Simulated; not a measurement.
# C₂H₅GeN: one molecule under many settings, part 2 of 2

Gaussian basis; the settings change from run to run.

### Step 9. CAM-B3LYP/6-31G

Set apart from the defaults: atoms shaken by 0.03 Å, D3(BJ) dispersion, the search for lower states set to off.

in.yaml

```yaml
crystal:
  periodic: [false, false, false]
  atoms:
    - {symbol: N, position_ang: [0.608985, 2.156780, -1.095877]}
    - {symbol: C, position_ang: [0.326683, 0.948526, -0.481439]}
    - {symbol: C, position_ang: [0.033754, -0.113143, 0.101322]}
    - {symbol: Ge, position_ang: [-0.334409, -1.736684, 0.860263]}
    - {symbol: H, position_ang: [0.494152, 2.170547, -2.108694]}
    - {symbol: H, position_ang: [0.327545, 2.957347, -0.638580]}
    - {symbol: H, position_ang: [-1.380394, -2.523959, 0.114642]}
    - {symbol: H, position_ang: [0.930527, -2.619953, 1.035554]}
    - {symbol: H, position_ang: [-0.954016, -1.429638, 2.274471]}
basis:
  gaussian: {orbitals: 6-31G}
hamiltonian: {xc: {name: CAM-B3LYP}, dispersion: d3bj}
scf: {lower_state_search: off}
output: {forces: true}
```

Launch:

```console
$ dft run in.yaml --threads 2 --pin off --events-out ev --progress --plain --max-ram 4352MiB
```

Log (excerpt; [...] marks lines left out):

```text
Functional definition: CAM-B3LYP
  name "CAM-B3LYP"
  cite "Yanai, Tew & Handy, Chem. Phys. Lett. 393, 51 (2004) doi:10.1016/j.cplett.2004.06.011"
  cite "Iikura, Tsuneda, Yanai & Hirao, J. Chem. Phys. 115, 3540 (2001) doi:10.1063/1.1383587"
  cite "Becke, Phys. Rev. A 38, 3098 (1988) doi:10.1103/PhysRevA.38.3098"
  cite "Lee, Yang & Parr, Phys. Rev. B 37, 785 (1988) doi:10.1103/PhysRevB.37.785"
  cite "Vosko, Wilk & Nusair, Can. J. Phys. 58, 1200 (1980) doi:10.1139/p80-159"
[...]
  # Exact exchange under (alpha + beta erf(omega r))/r, Becke's under what is left of 1/r.
[...]
796 factors; integrals over basis functions are off by at most 4.0e-4 eV
270 factors; integrals over basis functions are off by at most 6.3e-6 eV
[...]
mean field -60151.83952761 eV, -2210.5393302583 hartree, gradient 3.1e-6 eV, S^2 0.000000; 0 other end points of the search recorded, 0 dependent functions left out
[...]
Atom 0 at     0.608985     2.156780    -1.095877 Å, force    -0.215107    -3.552191    -0.993548 eV/Å
Atom 1 at     0.326683     0.948526    -0.481439 Å, force    -0.365666    -1.021369     0.745418 eV/Å
Atom 2 at     0.033754    -0.113143     0.101322 Å, force     1.025002     3.345095    -2.044163 eV/Å
Atom 3 at    -0.334409    -1.736684     0.860263 Å, force    -0.066167    -0.737208     1.539537 eV/Å
Atom 4 at     0.494152     2.170547    -2.108694 Å, force     0.298333     0.065776     0.410578 eV/Å
Atom 5 at     0.327545     2.957347    -0.638580 Å, force    -0.487630     2.089184     1.220976 eV/Å
Atom 6 at    -1.380394    -2.523959     0.114642 Å, force    -0.270687    -0.204203    -0.400882 eV/Å
Atom 7 at     0.930527    -2.619953     1.035554 Å, force    -0.210893     0.193008    -0.057930 eV/Å
Atom 8 at    -0.954016    -1.429638     2.274471 Å, force     0.292815    -0.178092    -0.419987 eV/Å
Dipole moment:    -0.144600     0.413677    -0.315527 e Å
Checks for a lower state left out: stability, starts, cluster_reference, orbital_swaps, neighbouring_geometries, increment
```

Run time: 1.7 s. Hardware: 2 threads of Arm Neoverse V1, shared host.

Largest force 4.052 eV/Å, dipole 2.59 D.

### Step 10. MP2/def2-TZVPD

This run has charge +1, multiplicity 2.

in.yaml

```yaml
crystal:
  periodic: [false, false, false]
  atoms:
    - {symbol: N, position_ang: [0.628184, 2.128303, -1.094741]}
    - {symbol: C, position_ang: [0.294948, 0.972876, -0.506393]}
    - {symbol: C, position_ang: [0.044498, -0.080391, 0.035898]}
    - {symbol: Ge, position_ang: [-0.338836, -1.715996, 0.887467]}
    - {symbol: H, position_ang: [0.481211, 2.169447, -2.091777]}
    - {symbol: H, position_ang: [0.324851, 2.964492, -0.619170]}
    - {symbol: H, position_ang: [-1.360781, -2.505407, 0.054482]}
    - {symbol: H, position_ang: [0.940142, -2.554523, 1.040483]}
    - {symbol: H, position_ang: [-0.925616, -1.425102, 2.276651]}
basis:
  gaussian: {orbitals: def2-TZVPD}
total_charge: 1
magnetization: {spin_polarized: true, initial_magnetization: 1}
hamiltonian: {xc: {name: HF}}
correlation: {method: mp2}
output: {forces: true}
```

The command is unchanged.

Log (excerpt; [...] marks lines left out):

```text
Functional definition: HF
  name "HF"
  cite "Fock, Z. Phys. 61, 126 (1930) doi:10.1007/BF01340294"
  parent pbe
[...]
1426 factors; integrals over basis functions are off by at most 1.4e-3 eV
[...]
mean field -60087.19261041 eV, -2208.1635998704 hartree, gradient 2.6e-6 eV, S^2 0.825713; 5 other end points of the search recorded, 0 dependent functions left out
12 core orbitals not correlated: weight in the atoms' cores, before any rotation towards them, 1.000 or more for the frozen orbitals, at most 0.000 for the correlated occupied ones
reference -60087.19261041 eV, -2208.1635998704 hartree; 16, 15 occupied and 182, 183 virtual orbitals, 1426 factors
second order -19.32453865 eV of doubles, -0.00000000 eV of singles
[...]
Total energy: -60106.51714905 eV, -2208.8737635671 hartree
Atom 0 at     0.628184     2.128303    -1.094741 Å, force    -1.531051    -2.357378     1.110924 eV/Å
Atom 1 at     0.294948     0.972876    -0.506393 Å, force     1.343817     4.115577    -2.088308 eV/Å
Atom 2 at     0.044498    -0.080391     0.035898 Å, force    -0.158016    -1.182962     0.547769 eV/Å
Atom 3 at    -0.338836    -1.715996     0.887467 Å, force    -0.678874    -2.122715     1.245600 eV/Å
Atom 4 at     0.481211     2.169447    -2.091777 Å, force     0.390012    -0.108951    -0.635537 eV/Å
Atom 5 at     0.324851     2.964492    -0.619170 Å, force     0.271215     0.500782     0.494863 eV/Å
Atom 6 at    -1.360781    -2.505407     0.054482 Å, force     0.234875     0.433411    -0.083383 eV/Å
Atom 7 at     0.940142    -2.554523     1.040483 Å, force    -0.039569     0.481740    -0.237791 eV/Å
Atom 8 at    -0.925616    -1.425102     2.276651 Å, force     0.167592     0.240496    -0.354137 eV/Å
Dipole moment:     0.158103     1.381312    -0.745361 e Å
```

Wall time 50 s (2 threads of Arm Neoverse V1, shared host); peak memory 0.93 GiB.

Largest force 4.807 eV/Å, ⟨S²⟩ 0.826.

### Step 11. All runs side by side

```csv
level,charge,multiplicity,geometry,functions,energy (eV),time
wB97X-V/cc-pVTZ-DK,0,1,relaxed,203,-60752.091,18 s
CAM-B3LYP/6-31G*,1,2,shaken,90,-60146.256,5.5 s
CAM-B3LYP/ANO-RCC-VTZP,0,3,scaled,203,-60753.443,95 s
B2PLYP/ANO-RCC-VTZP,1,2,shaken,203,-60734.798,76 s
SPW92/def2-SVPD,0,1,shaken,138,-60015.558,3.1 s
PBEsol/STO-3G,0,1,shaken,38,-59386.880,1.9 s
B97M-V/cc-pVTZ-DK,-1,2,relaxed,203,-60742.642,43 s
CAM-B3LYP/6-31G,0,1,shaken,66,-60151.966,1.7 s
MP2/def2-TZVPD,1,2,relaxed,210,-60106.517,50 s
```

### Step 12. Summary of results

This closing draws on all 2 parts.

```
quantity                         value
    runs                             9
quickest        CAM-B3LYP/6-31G, 1.7 s
 slowest  CAM-B3LYP/ANO-RCC-VTZP, 95 s
```

In words: The runs differ in state or geometry as well as level, so their energies can't be set against each other. Run time spans a factor of 56, from CAM-B3LYP/6-31G to CAM-B3LYP/ANO-RCC-VTZP. The jobs differ in tasks and options as well as level.
